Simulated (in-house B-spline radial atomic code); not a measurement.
# Fr¹⁰⁺: binding energies from hole states

Wanted: ΔSCF binding energies of Fr¹⁰⁺.

Program: in-house B-spline radial atomic code version 1. Level of theory: Dirac-Hartree-Fock, average of configuration, Fermi nucleus, basis-set limit. These are calculated values, not measurements, unless marked.

### Step 1. What is computed

- element: francium (Z = 87)
- charge: +10
- electrons: 77
- configuration: [Xe] 4f14 5d9
- Hamiltonian: Dirac-Coulomb
- nucleus: Fermi, rms radius 5.695 fm

Outer shells as boxes (Hund's rule):

[Xe] 4f14 5d9
```
[Xe] core
4f [↑↓][↑↓][↑↓][↑↓][↑↓][↑↓][↑↓]
5d [↑↓][↑↓][↑↓][↑↓][↑ ]
```

The boxes draw the filling by Hund's rule, which heavy ions in jj coupling don't follow; these runs average over all states of the configuration.

Settings, as recorded:

```ini
Z = 87
electrons = 77.0
configuration = [Xe] 4f14 5d9
hamiltonian = dirac
method = hf
spin_polarised = False
nucleus = fermi
rms_radius = 5.6951
mass_number = 223
atomic_mass = 223.019734241
speed_of_light = 137.035999084
```

The reference is known from an earlier run: -24282.353853 hartree in all. Up to eight levels, counted from the top:

```csv
orbital,occupation,energy (eV),<r> (bohr)
4d5/2,6,-735.49,0.3945
4f5/2,6,-421.92,0.3923
4f7/2,8,-414.09,0.3978
5s1/2,2,-388.35,0.7520
5p1/2,2,-331.35,0.7865
5p3/2,4,-293.62,0.8575
5d3/2,3.6,-207.45,0.9647
5d5/2,5.4,-201.82,0.9907
```

### Step 2. The 1s hole

Changes to the settings of step 1:

```diff
@@ -1,4 +1,4 @@
 Z = 87
-electrons = 77.0
-configuration = [Xe] 4f14 5d9
+electrons = 76.0
+configuration = 1s1 2s2 2p6 3s2 3p6 3d10 4s2 4p6 4d10 4f14 5s2 5p6 5d9
 hamiltonian = dirac
```

Results of the run (chosen fields of its result record, rounded):

```text
status: converged
iterations: 9
energy [hartree]: {"total": -20538.018075, "kinetic": 24049.2118351, "nuclear": -52601.8541063, "coulomb": 8365.34273195, "exact_exchange": -350.718535725}
breit [hartree]: {"gaunt": 18.20326, "retardation": -2.433855, "frequency_dependence": -0.4190064}
qed [hartree]: {"self_energy": 16.67834, "uehling": -3.698187, "wichmann_kroll": 0.184003}
recoil [hartree]: 0.03142737
total_with_corrections [hartree]: -20509.4720996
orbitals [hartree, bohr; first row names the columns]:
  - ["name", "occ", "eps", "<r>"]
  - ["1s1/2", 1.0, -3805.6576, 0.014773]
  - ["2s1/2", 2.0, -711.24399, 0.060891]
  - ["2p1/2", 2.0, -688.70343, 0.049474]
  - ["2p3/2", 4.0, -577.20312, 0.059014]
  - ["3s1/2", 2.0, -183.9454, 0.15791]
  - ["3p1/2", 2.0, -172.60262, 0.14838]
  - ["3p3/2", 4.0, -146.93848, 0.16554]
  - ["3d3/2", 4.0, -127.3332, 0.14321]
  - ["3d5/2", 6.0, -121.97022, 0.14841]
  - ["4s1/2", 2.0, -51.095625, 0.34508]
  - ["4p1/2", 2.0, -45.827597, 0.34355]
  - ["4p3/2", 4.0, -39.203266, 0.37707]
  - ["4d3/2", 4.0, -30.291595, 0.37644]
  - ["4d5/2", 6.0, -29.030023, 0.38712]
  - ["4f5/2", 6.0, -17.221823, 0.38266]
  - ["4f7/2", 8.0, -16.911025, 0.38809]
  - ["5s1/2", 2.0, -15.542159, 0.7363]
  - ["5p1/2", 2.0, -13.439811, 0.766]
  - ["5p3/2", 4.0, -11.945931, 0.83481]
  - ["5d3/2", 3.6, -8.6553982, 0.9304]
  - ["5d5/2", 5.4, -8.4245555, 0.95528]
sum_r [bohr^k]: {"-1": 604.6759, "1": 30.17606, "2": 20.5428}
energy_minus_base [hartree]: 3744.33578
energy_minus_base_with_corrections [hartree]: 3722.08369
```

It took 1.7 s on 1 thread, shared host.

energy_minus_base is the energy less that of the reference run.

### Step 3. The 2s hole

Changes to the settings of step 2:

```diff
@@ -2,3 +2,3 @@
 electrons = 76.0
-configuration = 1s1 2s2 2p6 3s2 3p6 3d10 4s2 4p6 4d10 4f14 5s2 5p6 5d9
+configuration = 1s2 2s1 2p6 3s2 3p6 3d10 4s2 4p6 4d10 4f14 5s2 5p6 5d9
 hamiltonian = dirac
```

Main fields:

```text
status: converged
iterations: 9
energy [hartree]: {"total": -23588.5795916, "kinetic": 27892.9899537, "nuclear": -59596.5619222, "coulomb": 8507.78357241, "exact_exchange": -392.791195465}
breit [hartree]: {"gaunt": 32.36986, "retardation": -3.454854, "frequency_dependence": -0.7875408}
qed [hartree]: {"self_energy": 25.13597, "uehling": -5.770604, "wichmann_kroll": 0.287972}
recoil [hartree]: 0.03339473
total_with_corrections [hartree]: -23540.7653955
orbitals [hartree, bohr; first row names the columns]:
  - ["name", "occ", "eps", "<r>"]
  - ["1s1/2", 2.0, -3763.1721, 0.014802]
  - ["2s1/2", 1.0, -706.55815, 0.06142]
  - ["2p1/2", 2.0, -679.34548, 0.049956]
  - ["2p3/2", 4.0, -571.2028, 0.059426]
  - ["3s1/2", 2.0, -182.75454, 0.15848]
  - ["3p1/2", 2.0, -171.16201, 0.14927]
  - ["3p3/2", 4.0, -146.06828, 0.16623]
  - ["3d3/2", 4.0, -127.13424, 0.14357]
  - ["3d5/2", 6.0, -121.84547, 0.1487]
  - ["4s1/2", 2.0, -50.820698, 0.34629]
  - ["4p1/2", 2.0, -45.496322, 0.3452]
  - ["4p3/2", 4.0, -39.01087, 0.37835]
  - ["4d3/2", 4.0, -30.261041, 0.37697]
  - ["4d5/2", 6.0, -29.017466, 0.38751]
  - ["4f5/2", 6.0, -17.295357, 0.38199]
  - ["4f7/2", 8.0, -16.983051, 0.3874]
  - ["5s1/2", 2.0, -15.48275, 0.7386]
  - ["5p1/2", 2.0, -13.372206, 0.76917]
  - ["5p3/2", 4.0, -11.908604, 0.83712]
  - ["5d3/2", 3.6, -8.6545021, 0.931]
  - ["5d5/2", 5.4, -8.4264965, 0.95556]
sum_r [bohr^k]: {"-1": 685.1062, "1": 30.17171, "2": 20.58824}
energy_minus_base [hartree]: 693.774261
energy_minus_base_with_corrections [hartree]: 690.79039
```

Run time: 1.7 s. Hardware: 1 thread, shared host.

### Step 4. The 2p1/2 hole

In configurations, a minus sign after the shell means j = l − 1/2 and a plus sign j = l + 1/2; the count of electrons follows.

Changes to the settings of step 3:

```diff
@@ -2,3 +2,3 @@
 electrons = 76.0
-configuration = 1s2 2s1 2p6 3s2 3p6 3d10 4s2 4p6 4d10 4f14 5s2 5p6 5d9
+configuration = 1s2 2s2 2p-1 2p+4 3s2 3p6 3d10 4s2 4p6 4d10 4f14 5s2 5p6 5d9
 hamiltonian = dirac
```

Main fields:

```text
status: converged
iterations: 9
energy [hartree]: {"total": -23615.7762682, "kinetic": 27936.2139169, "nuclear": -59644.0265032, "coulomb": 8485.7092446, "exact_exchange": -393.672926477}
breit [hartree]: {"gaunt": 31.04691, "retardation": -3.296974, "frequency_dependence": -0.7673785}
qed [hartree]: {"self_energy": 26.61942, "uehling": -6.101864, "wichmann_kroll": 0.3032176}
recoil [hartree]: 0.03619319
total_with_corrections [hartree]: -23567.9367483
orbitals [hartree, bohr; first row names the columns]:
  - ["name", "occ", "eps", "<r>"]
  - ["1s1/2", 2.0, -3767.5708, 0.01479]
  - ["2s1/2", 2.0, -706.34541, 0.061206]
  - ["2p1/2", 1.0, -682.67184, 0.05012]
  - ["2p3/2", 4.0, -573.38455, 0.059326]
  - ["3s1/2", 2.0, -183.14932, 0.15839]
  - ["3p1/2", 2.0, -171.08612, 0.14911]
  - ["3p3/2", 4.0, -146.31435, 0.16605]
  - ["3d3/2", 4.0, -127.06724, 0.14358]
  - ["3d5/2", 6.0, -121.98797, 0.14853]
  - ["4s1/2", 2.0, -50.907345, 0.34595]
  - ["4p1/2", 2.0, -45.481958, 0.34518]
  - ["4p3/2", 4.0, -39.064881, 0.378]
  - ["4d3/2", 4.0, -30.243554, 0.37703]
  - ["4d5/2", 6.0, -29.045415, 0.38721]
  - ["4f5/2", 6.0, -17.27794, 0.38215]
  - ["4f7/2", 8.0, -16.967292, 0.38754]
  - ["5s1/2", 2.0, -15.501412, 0.73791]
  - ["5p1/2", 2.0, -13.367755, 0.76927]
  - ["5p3/2", 4.0, -11.919348, 0.83647]
  - ["5d3/2", 3.6, -8.6501689, 0.9313]
  - ["5d5/2", 5.4, -8.430623, 0.95503]
sum_r [bohr^k]: {"-1": 685.6575, "1": 30.17303, "2": 20.57713}
energy_minus_base [hartree]: 666.577585
energy_minus_base_with_corrections [hartree]: 663.619038
```

It took 1.7 s on 1 thread, shared host.

### Step 5. The 2p3/2 hole

Changes to the settings of step 4:

```diff
@@ -2,3 +2,3 @@
 electrons = 76.0
-configuration = 1s2 2s2 2p-1 2p+4 3s2 3p6 3d10 4s2 4p6 4d10 4f14 5s2 5p6 5d9
+configuration = 1s2 2s2 2p-2 2p+3 3s2 3p6 3d10 4s2 4p6 4d10 4f14 5s2 5p6 5d9
 hamiltonian = dirac
```

Main fields:

```text
status: converged
iterations: 9
energy [hartree]: {"total": -23722.6455663, "kinetic": 28329.8716248, "nuclear": -60162.5636495, "coulomb": 8506.35377916, "exact_exchange": -396.307320765}
breit [hartree]: {"gaunt": 32.16831, "retardation": -3.295785, "frequency_dependence": -0.606974}
qed [hartree]: {"self_energy": 26.57743, "uehling": -6.147798, "wichmann_kroll": 0.3058961}
recoil [hartree]: 0.03552812
total_with_corrections [hartree]: -23673.6089575
orbitals [hartree, bohr; first row names the columns]:
  - ["name", "occ", "eps", "<r>"]
  - ["1s1/2", 2.0, -3763.1795, 0.014796]
  - ["2s1/2", 2.0, -705.25141, 0.061256]
  - ["2p1/2", 2.0, -680.42659, 0.049952]
  - ["2p3/2", 3.0, -572.47454, 0.059653]
  - ["3s1/2", 2.0, -182.98585, 0.15849]
  - ["3p1/2", 2.0, -171.23914, 0.14922]
  - ["3p3/2", 4.0, -146.00525, 0.16608]
  - ["3d3/2", 4.0, -127.20979, 0.1435]
  - ["3d5/2", 6.0, -121.76862, 0.14876]
  - ["4s1/2", 2.0, -50.871324, 0.34612]
  - ["4p1/2", 2.0, -45.514134, 0.34512]
  - ["4p3/2", 4.0, -38.998468, 0.37839]
  - ["4d3/2", 4.0, -30.278671, 0.37682]
  - ["4d5/2", 6.0, -29.003569, 0.38761]
  - ["4f5/2", 6.0, -17.294527, 0.382]
  - ["4f7/2", 8.0, -16.981064, 0.38743]
  - ["5s1/2", 2.0, -15.494302, 0.73821]
  - ["5p1/2", 2.0, -13.376213, 0.769]
  - ["5p3/2", 4.0, -11.905869, 0.83725]
  - ["5d3/2", 3.6, -8.6577827, 0.93069]
  - ["5d5/2", 5.4, -8.4239924, 0.95581]
sum_r [bohr^k]: {"-1": 691.6182, "1": 30.17301, "2": 20.58825}
energy_minus_base [hartree]: 559.708287
energy_minus_base_with_corrections [hartree]: 557.946828
```

It took 1.8 s on 1 thread, shared host.

Radial density 4πr²n(r) and radial functions P(r) = rR(r):

```csv
r (bohr),4πr²n,2p3/2,5d5/2
0.00144,27.91,0.0356,0.0000
0.00217,46.39,0.0750,0.0001
0.00326,72.03,0.1550,0.0003
0.00490,101.7,0.3129,0.0010
0.00737,125.4,0.6109,0.0032
0.0111,129.0,1.1340,0.0096
0.0167,114.4,1.9437,0.0272
0.0250,114.9,2.9537,0.0702
0.0377,145.1,3.8067,0.1637
0.0566,142.9,3.8006,0.3147
0.0851,128.9,2.6198,0.4461
0.128,159.9,1.0561,0.3252
0.192,107.1,0.2039,-0.2008
0.289,110.9,0.0127,-0.6510
0.435,75.77,-0.0023,-0.1695
0.654,34.03,-0.0002,0.8868
0.984,20.98,0.0007,1.1524
1.48,3.119,0.0003,0.5392
2.22,0.06378,0.0000,0.0858
3.35,5.951e-05,0.0000,0.0028
```

On the record's full grid the radial density has clear maxima near r = 0.0090, 0.046, 0.13, 0.29 bohr.

### Step 6. The 3s hole

Changes to the settings of step 5:

```diff
@@ -2,3 +2,3 @@
 electrons = 76.0
-configuration = 1s2 2s2 2p-2 2p+3 3s2 3p6 3d10 4s2 4p6 4d10 4f14 5s2 5p6 5d9
+configuration = 1s2 2s2 2p6 3s1 3p6 3d10 4s2 4p6 4d10 4f14 5s2 5p6 5d9
 hamiltonian = dirac
```

Main fields:

```text
status: converged
iterations: 9
energy [hartree]: {"total": -24104.9552767, "kinetic": 28640.7236185, "nuclear": -60945.2189599, "coulomb": 8605.67552107, "exact_exchange": -406.135456422}
breit [hartree]: {"gaunt": 33.89916, "retardation": -3.592196, "frequency_dependence": -0.7669322}
qed [hartree]: {"self_energy": 26.34677, "uehling": -6.051905, "wichmann_kroll": 0.3014392}
recoil [hartree]: 0.03439652
total_with_corrections [hartree]: -24054.7845397
orbitals [hartree, bohr; first row names the columns]:
  - ["name", "occ", "eps", "<r>"]
  - ["1s1/2", 2.0, -3753.2541, 0.014801]
  - ["2s1/2", 2.0, -700.06224, 0.061467]
  - ["2p1/2", 2.0, -673.45704, 0.050148]
  - ["2p3/2", 4.0, -566.24221, 0.059652]
  - ["3s1/2", 1.0, -181.97043, 0.15967]
  - ["3p1/2", 2.0, -169.30033, 0.15013]
  - ["3p3/2", 4.0, -144.53264, 0.16722]
  - ["3d3/2", 4.0, -125.62088, 0.14472]
  - ["3d5/2", 6.0, -120.48435, 0.14983]
  - ["4s1/2", 2.0, -50.601197, 0.34711]
  - ["4p1/2", 2.0, -45.26634, 0.34659]
  - ["4p3/2", 4.0, -38.824105, 0.37978]
  - ["4d3/2", 4.0, -30.091949, 0.37878]
  - ["4d5/2", 6.0, -28.871751, 0.38923]
  - ["4f5/2", 6.0, -17.364003, 0.38229]
  - ["4f7/2", 8.0, -17.055788, 0.3876]
  - ["5s1/2", 2.0, -15.447014, 0.74028]
  - ["5p1/2", 2.0, -13.334178, 0.7714]
  - ["5p3/2", 4.0, -11.877407, 0.83939]
  - ["5d3/2", 3.6, -8.6319913, 0.93391]
  - ["5d5/2", 5.4, -8.4076091, 0.95824]
sum_r [bohr^k]: {"-1": 700.6126, "1": 30.16717, "2": 20.67867}
energy_minus_base [hartree]: 177.398576
energy_minus_base_with_corrections [hartree]: 176.771246
```

Wall time 1.7 s (1 thread, shared host).

### Step 7. The 3p1/2 hole

Changes to the settings of step 6:

```diff
@@ -2,3 +2,3 @@
 electrons = 76.0
-configuration = 1s2 2s2 2p6 3s1 3p6 3d10 4s2 4p6 4d10 4f14 5s2 5p6 5d9
+configuration = 1s2 2s2 2p6 3s2 3p-1 3p+4 3d10 4s2 4p6 4d10 4f14 5s2 5p6 5d9
 hamiltonian = dirac
```

Main fields:

```text
status: converged
iterations: 9
energy [hartree]: {"total": -24117.1939075, "kinetic": 28658.4906638, "nuclear": -60967.6370278, "coulomb": 8598.61168444, "exact_exchange": -406.659227908}
breit [hartree]: {"gaunt": 33.63769, "retardation": -3.562993, "frequency_dependence": -0.7701686}
qed [hartree]: {"self_energy": 26.68529, "uehling": -6.127669, "wichmann_kroll": 0.304884}
recoil [hartree]: 0.0350331
total_with_corrections [hartree]: -24066.9918503
orbitals [hartree, bohr; first row names the columns]:
  - ["name", "occ", "eps", "<r>"]
  - ["1s1/2", 2.0, -3754.0776, 0.0148]
  - ["2s1/2", 2.0, -700.6518, 0.061407]
  - ["2p1/2", 2.0, -673.56786, 0.050188]
  - ["2p3/2", 4.0, -566.67413, 0.059637]
  - ["3s1/2", 2.0, -181.48533, 0.1592]
  - ["3p1/2", 1.0, -170.03866, 0.15063]
  - ["3p3/2", 4.0, -144.96853, 0.16708]
  - ["3d3/2", 4.0, -125.44556, 0.14464]
  - ["3d5/2", 6.0, -120.70792, 0.14974]
  - ["4s1/2", 2.0, -50.686022, 0.34714]
  - ["4p1/2", 2.0, -45.19363, 0.34639]
  - ["4p3/2", 4.0, -38.85666, 0.3796]
  - ["4d3/2", 4.0, -30.09348, 0.37871]
  - ["4d5/2", 6.0, -28.889068, 0.38904]
  - ["4f5/2", 6.0, -17.336373, 0.38261]
  - ["4f7/2", 8.0, -17.067034, 0.38728]
  - ["5s1/2", 2.0, -15.462797, 0.73979]
  - ["5p1/2", 2.0, -13.320423, 0.77183]
  - ["5p3/2", 4.0, -11.883081, 0.83905]
  - ["5d3/2", 3.6, -8.6320154, 0.93385]
  - ["5d5/2", 5.4, -8.4100615, 0.95792]
sum_r [bohr^k]: {"-1": 700.8716, "1": 30.16828, "2": 20.67163}
energy_minus_base [hartree]: 165.159946
energy_minus_base_with_corrections [hartree]: 164.563936
```

Wall time 1.6 s (1 thread, shared host).

### Step 8. The 3p3/2 hole

Changes to the settings of step 7:

```diff
@@ -2,3 +2,3 @@
 electrons = 76.0
-configuration = 1s2 2s2 2p6 3s2 3p-1 3p+4 3d10 4s2 4p6 4d10 4f14 5s2 5p6 5d9
+configuration = 1s2 2s2 2p6 3s2 3p-2 3p+3 3d10 4s2 4p6 4d10 4f14 5s2 5p6 5d9
 hamiltonian = dirac
```

Main fields:

```text
status: converged
iterations: 9
energy [hartree]: {"total": -24141.6644428, "kinetic": 28749.4616806, "nuclear": -61092.8673831, "coulomb": 8609.46736828, "exact_exchange": -407.726108609}
breit [hartree]: {"gaunt": 33.87146, "retardation": -3.562522, "frequency_dependence": -0.7275283}
qed [hartree]: {"self_energy": 26.6808, "uehling": -6.139838, "wichmann_kroll": 0.3055849}
recoil [hartree]: 0.03485046
total_with_corrections [hartree]: -24091.2016336
orbitals [hartree, bohr; first row names the columns]:
  - ["name", "occ", "eps", "<r>"]
  - ["1s1/2", 2.0, -3753.0027, 0.014801]
  - ["2s1/2", 2.0, -700.13105, 0.061424]
  - ["2p1/2", 2.0, -673.37404, 0.050145]
  - ["2p3/2", 4.0, -566.00692, 0.059702]
  - ["3s1/2", 2.0, -181.28997, 0.15925]
  - ["3p1/2", 2.0, -169.53887, 0.15015]
  - ["3p3/2", 3.0, -144.86707, 0.16783]
  - ["3d3/2", 4.0, -125.58228, 0.14478]
  - ["3d5/2", 6.0, -120.27862, 0.14986]
  - ["4s1/2", 2.0, -50.663715, 0.34731]
  - ["4p1/2", 2.0, -45.272691, 0.34661]
  - ["4p3/2", 4.0, -38.795265, 0.37945]
  - ["4d3/2", 4.0, -30.088155, 0.37885]
  - ["4d5/2", 6.0, -28.859411, 0.38941]
  - ["4f5/2", 6.0, -17.368849, 0.38233]
  - ["4f7/2", 8.0, -17.037547, 0.38801]
  - ["5s1/2", 2.0, -15.459682, 0.73996]
  - ["5p1/2", 2.0, -13.335828, 0.77137]
  - ["5p3/2", 4.0, -11.872102, 0.83965]
  - ["5d3/2", 3.6, -8.6315742, 0.93398]
  - ["5d5/2", 5.4, -8.4056783, 0.95848]
sum_r [bohr^k]: {"-1": 702.3112, "1": 30.16701, "2": 20.68448}
energy_minus_base [hartree]: 140.68941
energy_minus_base_with_corrections [hartree]: 140.354152
```

It took 1.7 s on 1 thread, shared host.

### Step 9. What the holes cost

| hole | ΔSCF (eV) | with Breit, QED, recoil (eV) | −ε of the parent (eV) | −ε less ΔSCF (eV) |
| --- | --- | --- | --- | --- |
| 1s | 101888.6 | 101283.1 | 101983.4 | 94.79 |
| 2s | 18878.6 | 18797.4 | 18933.6 | 55.00 |
| 2p1/2 | 18138.5 | 18058.0 | 18198.9 | 60.40 |
| 2p3/2 | 15230.4 | 15182.5 | 15285.8 | 55.34 |
| 3s | 4827.26 | 4810.19 | 4856.27 | 29.01 |
| 3p1/2 | 4494.23 | 4478.01 | 4524.67 | 30.44 |
| 3p3/2 | 3828.35 | 3819.23 | 3856.02 | 27.66 |

**Reading.** Every ΔSCF value lies below −ε, since the other electrons relax into the hole: by 94.8 eV for 1s and 27.66 eV for 3p3/2. The difference of the 1s and 2p3/2 holes gives a Kα1 line at 86100.6 eV for this charge state (with Breit, QED and recoil). The spin-orbit splitting of the 2p hole is 2875.49 eV with those corrections. Values are for the free ion, measured from the vacuum level.
